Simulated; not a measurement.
# Molecular dynamics of Ba$_{2}$Ag$_{3}$Sn$_{2}$Se$_{8}$, charge -1

The input (input.yaml):

```yaml
accuracy: low
crystal:
  lattice:
    - [7.257708, 0.0, 0.0]
    - [0.0, 7.649388, 0.0]
    - [0.0, 0.0, 8.50425]
  atoms:
    - { symbol: Ba, position: [-0.02838914, -0.00429711, -0.03725964] }
    - { symbol: Ag, position: [0.24534308, 0.36454192, 0.31295318] }
    - { symbol: Sn, position: [-0.02469122, -0.01674649, 0.49477718] }
    - { symbol: Se, position: [0.26373685, 0.0383248, 0.31669616] }
    - { symbol: Se, position: [0.30041503, 0.30288754, 0.86617424] }
    - { symbol: Se, position: [0.15860198, 0.77606231, 0.69968696] }
    - { symbol: Se, position: [0.16993268, 0.66189318, 0.13829549] }
    - { symbol: Ba, position: [0.47859562, 0.56070114, 0.52039856] }
    - { symbol: Ag, position: [0.48319852, 0.13362018, 0.63957751] }
    - { symbol: Ag, position: [0.0106678, 0.50180133, 0.73782952] }
    - { symbol: Sn, position: [0.49022794, 0.52979378, 0.02317373] }
    - { symbol: Se, position: [0.68892895, 0.68866252, 0.82108349] }
    - { symbol: Se, position: [0.73835852, 0.79923063, 0.33921814] }
    - { symbol: Se, position: [0.68722583, 0.3662984, 0.20429699] }
    - { symbol: Se, position: [0.80445309, 0.2489937, 0.6200675] }
total_charge: -1
basis:
  ecutwfc: 420.0
kpoints:
  mp_grid: { grid: [1, 1, 1] }
hamiltonian:
  xc: pbe
scf:
  occupations: { method: fermi_dirac, width: 0.05 }
  lower_state_search: "off"
md:
  timestep: 3
  n_steps: 170
  ensemble: nvt_langevin
  temperature: 2400.0
  initial_velocities: maxwell_boltzmann
  seed: 578766
  friction: 0.01
```

Run as:

```bash
$ dft run input.yaml --threads 1 --pin off --max-ram 3072MiB --backend cpu --events-out ev --progress --plain --runs-dir out
```

It goes on from the last frame of an earlier run, with new velocities.

Output, in part (step lines):

```
md step     0: t =     0.00 fs  T =  2240.0 K  F+E_penalty+E_count = -90472.00195198 eV  E_kin = 4.343136 eV  (12 SCF iters)
md step     1: t =     3.00 fs  T =  2286.3 K  F+E_penalty+E_count = -90471.76248210 eV  E_kin = 4.432929 eV  (9 SCF iters)
md step     2: t =     6.00 fs  T =  2215.8 K  F+E_penalty+E_count = -90471.49874895 eV  E_kin = 4.296197 eV  (9 SCF iters)
md step     3: t =     9.00 fs  T =  2256.2 K  F+E_penalty+E_count = -90471.20895439 eV  E_kin = 4.374486 eV  (9 SCF iters)
md step     4: t =    12.00 fs  T =  2088.3 K  F+E_penalty+E_count = -90470.91041562 eV  E_kin = 4.048932 eV  (9 SCF iters)
md step     5: t =    15.00 fs  T =  2117.2 K  F+E_penalty+E_count = -90470.63262680 eV  E_kin = 4.105036 eV  (7 SCF iters)
md step     6: t =    18.00 fs  T =  2034.3 K  F+E_penalty+E_count = -90470.35147867 eV  E_kin = 3.944322 eV  (7 SCF iters)
md step     7: t =    21.00 fs  T =  2067.6 K  F+E_penalty+E_count = -90470.07008371 eV  E_kin = 4.008957 eV  (7 SCF iters)
[... lines left out ...]
md step   170: t =   510.00 fs  T =  2311.4 K  F+E_penalty+E_count = -90470.68087242 eV  E_kin = 4.481636 eV  (15 SCF iters)
```

The steps, from the saved trajectory:

```
time (fs)  T (K)  potential energy less start (eV)
      0.0   2240                             0.000
     15.0   2117                             1.369
     30.0   1929                             2.567
     45.0   2043                             3.032
     60.0   2170                             3.012
     75.0   2409                             2.879
     90.0   3221                             2.660
    105.0   3325                             2.330
    120.0   2715                             2.783
    135.0   2273                             3.105
    150.0   2410                             2.421
    165.0   2551                             2.099
    180.0   3053                             2.340
    195.0   2906                             3.303
    210.0   2239                             3.749
    225.0   2203                             2.992
    240.0   2363                             1.977
    255.0   2425                             1.456
    270.0   2923                             1.294
    285.0   2716                             1.554
    300.0   2311                             1.532
    315.0   2098                             1.664
    330.0   2241                             1.971
    345.0   2303                             2.142
    360.0   3444                             1.960
    375.0   3467                             2.152
    390.0   3106                             2.603
    405.0   2743                             2.020
    420.0   2434                             1.152
    435.0   2519                             0.790
    450.0   2473                             0.947
    465.0   2549                             1.082
    480.0   2393                             0.870
    495.0   2715                             0.957
    510.0   2311                             1.321
```

All steps were run. A run of 0.51 ps of so small a system gives no equilibrium averages. Limits of this set-up: coarse k mesh, low accuracy level, charged cell in a uniform background, uncorrected.

Mean squared displacements from the first frame to the last, about the centre of mass: Ba 0.42 Å², Ag 3.89 Å², Sn 0.25 Å², Se 0.92 Å².

Last frame:

```xyz
15
Lattice="7.2577 0.0000 0.0000 0.0000 7.6494 0.0000 0.0000 0.0000 8.5043" Properties=species:S:1:pos:R:3
Ba -0.706 -0.289 -0.126
Ag -1.186 2.655 1.984
Sn -0.637 -0.180 3.809
Se 0.798 0.789 2.134
Se 2.169 1.841 6.530
Se 0.717 6.315 5.806
Se 1.033 4.454 0.903
Ba 2.060 4.250 4.051
Ag 4.402 0.652 5.678
Ag -1.205 4.049 7.716
Sn 3.133 3.902 -0.701
Se 4.102 5.871 5.952
Se 5.676 5.322 2.794
Se 3.751 1.979 0.952
Se 6.256 2.145 4.718
```

Run time: 26 min on 1 thread of Arm Neoverse N1 (shared host), peak memory 0.7 GiB.
